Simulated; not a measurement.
# La (P6_3/mmc): test of the smearing width, by script

How much does the smearing width move the energy of La (P6_3/mmc)? Wanted for La (P6_3/mmc): a test of the smearing width.

Program: the Python package of the program. Level of theory: DFT LDA, plane waves, PAW. These are calculated values, not measurements.

## 1. The structure

Symmetry: P6_3/mmc, No. 194, hexagonal system. The conventional cell has a = 3.750 Å, b = 3.750 Å, c = 6.070 Å, α = 90.00°, β = 90.00°, γ = 120.00°. Around La (site symmetry -6m2) lie 12 La at 3.73 to 3.75 Å.

No structure file is read: the coordinates are typed or built in the script.

## 2. The script

File run_smear.py:

```python
"""Smearing width test for La."""

import argparse
import warnings

import dft
from ase import Atoms
from tabulate import tabulate

parser = argparse.ArgumentParser(description="Smearing width test for La.")
parser.add_argument("--functional", required=True, help="exchange-correlation functional")
parser.add_argument("--kmesh", type=int, nargs=3, required=True, help="k-point sampling")
parser.add_argument("--max-iterations", type=int, required=True, help="SCF control")
args = parser.parse_args()


def main() -> None:
    warnings.simplefilter("ignore", dft.DeckWarning)

    atoms = Atoms(
        ["La", "La"],
        scaled_positions=[
            (1 / 3, 2 / 3, 0.25),
            (2 / 3, 1 / 3, 0.75),
        ],
        cell=[
            (3.75, 0.0, 0.0),
            (-1.875, 3.2476, 0.0),
            (0.0, 0.0, 6.07),
        ],
        pbc=True,
    )
    structure = dft.Crystal.from_ase(atoms)

    base = (
        structure.calculation()
        .functional(args.functional)
        .basis(10 * dft.Ha, xc_grid=1)
        .kpoints(*args.kmesh)
        .mixing("msr1")
        .eigensolver("davidson", mixed_precision=False)
        .scf(max_iterations=args.max_iterations)
        .forces()
        .stress()
    )

    rows = []
    for value in [0.3, 0.2, 0.1, 0.05]:
        summary = base.occupations("gaussian", width=value).run().report
        rows.append((value, summary["free_energy_ev"] / len(summary["lattice"]["sites"]), summary["n_iterations"], sum(summary["stress_gpa"][i][i] for i in range(3)) / 3, max(abs(f) for row in summary["forces_ev_ang"] for f in row), summary["n_kpoints"]))

    print(tabulate(rows, headers=["width (eV)", "F/atom (eV)", "iterations", "P (GPa)", "max force (eV/A)", "k-points"], floatfmt=".4f", tablefmt="github"))

    # differences from the last row
    for row in rows[:-1]:
        shift = 1000 * (row[1] - rows[-1][1])
        print(f"{row[0]}: {shift:+.2f} meV/atom" + ("  (within 5 meV)" if abs(shift) < 5 else ""))


if __name__ == "__main__":
    main()
```

## 3. The run

Command:

```bash
python run_smear.py --functional LDA --kmesh 7 7 4 --max-iterations 100
```

The program printed:

```text
|   width (eV) |   F/atom (eV) |   iterations |   P (GPa) |   max force (eV/A) |   k-points |
|--------------|---------------|--------------|-----------|--------------------|------------|
|       0.3000 |    -6075.9833 |            6 |   -2.6893 |             0.0000 |         24 |
|       0.2000 |    -6075.9543 |            7 |   -2.7370 |             0.0000 |         24 |
|       0.1000 |    -6075.9327 |            7 |   -2.7611 |             0.0000 |         24 |
|       0.0500 |    -6075.9250 |            7 |   -2.7951 |             0.0000 |         24 |
0.3: -58.26 meV/atom
0.2: -29.32 meV/atom
0.1: -7.71 meV/atom
```

Wall time 2.9 s (1 thread of Intel Xeon 6975P-C (Granite Rapids), shared host); peak memory 0.38 GiB.

Lines on the test bed's own set-up are left out of the output.

## 4. Run by run

The 4 runs, in the order started:

```
run  width (eV)  energy from run 4 (meV/atom)  the same at zero width (meV/atom)  pressure (GPa)  SCF cycles  CPU time (s)
  1         0.3                        -58.26                             -12.94           -2.69           6          0.59
  2         0.2                        -29.32                              -7.12           -2.74           7          0.57
  3         0.1                         -7.71                              -2.04           -2.76           7          0.56
  4        0.05                          0.00                               0.00           -2.80           7          0.57
```

Energies are free energies F = E - TS of the smeared occupations. 

## 5. Summary of results

| quantity | value |
| --- | --- |
| runs compared | 4 |
| last run but one, from the last | -7.71 meV/atom |
| within 5 meV/atom of the last run from | no earlier run |

**Reading.** Runs 1, 2, 3, 4: each has a cutoff under the recommended one, so what rests on them isn't a property of the system. Going from 0.05 to 0.3 eV changes F by -58.3 meV an atom. The pressure moves from -2.80 to -2.69 GPa. Notes:
- The cutoff lies under the one recommended for these potentials.
- Under the recommended cutoff a pressure can be off by several GPa, even in sign.
- The mesh is modest for a metal, so energies can be off by several to tens of meV an atom and pressures by half a GPa or more; differences at equal mesh fare better.
- The free energy holds a sizeable smearing term, which stands for no physical temperature.
- Forces vanish by symmetry here and test nothing.
- The narrowest width needs the finest mesh, so the last row is no converged reference.
- Pressure is positive in compression.
